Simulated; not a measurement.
# AlAsH (doublet): inputs that go wrong at a displaced geometry (v2)

2 inputs are run for AlAsH (doublet) as typed; the log has to tell whether the result can be used and what must change.

Computed with an electronic-structure code, Gaussian basis. Level: the settings change from run to run.

25 further runs of the same task are left out: 4 for a known fault of the program, 12 that didn't finish, 9 set aside as unsound or not needed. Runs told in other sessions of the task aren't counted.

**1. What is computed**

The geometry is a PBE0/def2-TZVP stationary point (not a proven minimum) with its atoms shifted at random (size 0.100 Å). No spin-orbit coupling is included. The filled d shell of As may be among the frozen orbitals whatever the setting's name suggests.

3 atoms, charge 0, spin multiplicity 2.

Atoms are counted from 1 here; the program's logs count them from 0.

Bond lengths: Al1–As2 2.256 Å, Al1–H3 1.583 Å. Angles: As2–Al1–H3 172.6°.

**2. Input 1**

The input, in.yaml:

```yaml
crystal:
  periodic: [false, false, false]
  atoms:
    - {symbol: Al, position_ang: [0.084376, 0.005225, -0.223336]}
    - {symbol: As, position_ang: [-0.080498, 0.013599, 2.026658]}
    - {symbol: H, position_ang: [-0.003878, -0.018825, -1.803322]}
basis:
  gaussian: {orbitals: def2-SVP}
magnetization: {spin_polarized: false, initial_magnetization: 2}
correlation: {method: ccsd_t, electrons: outside_noble_gas}
scf: {omitted_lower_state_checks: [cluster_reference]}
```

Launch:

```bash
dft run in.yaml --threads 1 --pin off --events-out ev --progress --plain --max-ram 2393MiB
```

Log:

```text
Error: a molecule whose nuclei and cores have a total charge of 47 cannot have a net charge of 0 together with 2 unpaired electrons
```

Run time: 0.03 s. Hardware: 1 thread of Arm Neoverse V1, shared host.

Diagnosis: The run was refused. The number of unpaired electrons doesn't fit the electron count. Fix: make charge and initial_magnetization agree.

**3. Input 2**

The input, in.yaml:

```yaml
crystal:
  periodic: [false, false, false]
  atoms:
    - {symbol: Al, position_ang: [0.084376, 0.005225, -0.223336]}
    - {symbol: As, position_ang: [-0.080498, 0.013599, 2.026658]}
    - {symbol: H, position_ang: [-0.003878, -0.018825, -1.803322]}
basis:
  gaussian: {orbitals: cc-pVDZ}
magnetization: {spin_polarized: false, initial_magnetization: 1}
correlation: {method: sc_nevpt2, electrons: outside_noble_gas, active_space: {window: {electrons: 3, orbitals: 2}}}
output: {forces: true}
```

The command is unchanged.

Log:

```text
Functional definition: HF
  name "HF"
  cite "Fock, Z. Phys. 61, 126 (1930) doi:10.1007/BF01340294"
  parent pbe
  exchange = exact_x
  correlation = 0
553 factors; integrals over basis functions are off by at most 1.0e-3 eV
mean field evaluation 1: about -67391.8690 eV, gradient 1.1e1 eV
mean field evaluation 2: about -67391.8702 eV, gradient 1.1e1 eV
mean field evaluation 4: about -67392.5935 eV, gradient 1.7e0 eV
mean field evaluation 8: about -67392.6204 eV, gradient 2.7e-3 eV
mean field evaluation 16: about -67392.6204 eV, gradient 8.3e-5 eV
mean field evaluation 32: about -67392.6204 eV, gradient 2.8e-3 eV
mean field evaluation 64: about -67392.6084 eV, gradient 1.2e0 eV
mean field evaluation 96: about -67392.6200 eV, gradient 1.2e-1 eV
mean field -67392.62099050 eV, -2476.6331410416 hartree, gradient 7.4e-10 eV, S^2 0.750000; 7 other end points of the search recorded, 0 dependent functions left out
reference -67392.62099050 eV, -2476.6331410416 hartree; 24, 23 occupied and 26, 27 virtual orbitals, 553 factors
state -67392.62099050 eV, -2476.6331410416 hartree
state -67392.62099050 eV, -2476.6331410416 hartree; corrected -67396.38265776 eV, -2476.7713797639 hartree
WARN: 1 active orbitals are nearly empty or full. The corrections depend on them more than the energy does, and are more stable in an active space without them
the calculation of the forces begins
Error: an active orbital is full or empty, and SC-NEVPT2 has no forces then: leave it out of the active space
```

It took 13 s on 1 thread of Arm Neoverse V1, shared host.

Diagnosis: The run stopped with an error. It says: «an active orbital is full or empty, and SC-NEVPT2 has no forces then: leave it out of the active space». Cure: drop the forces, or choose an active space whose orbitals are all partly filled.

**4. How the runs ended**

```
input                     level                ended                                                                                                   cause    time
    1  CCSD(T) on ROHF/def2-SVP              refused                                         the number of unpaired electrons doesn't fit the electron count  0.03 s
    2       NEVPT2(3,2)/cc-pVDZ  stopped by an error  an active orbital is full or empty, and SC-NEVPT2 has no forces then: leave it out of the active space    13 s
```

1 refused, 1 stopped by an error.
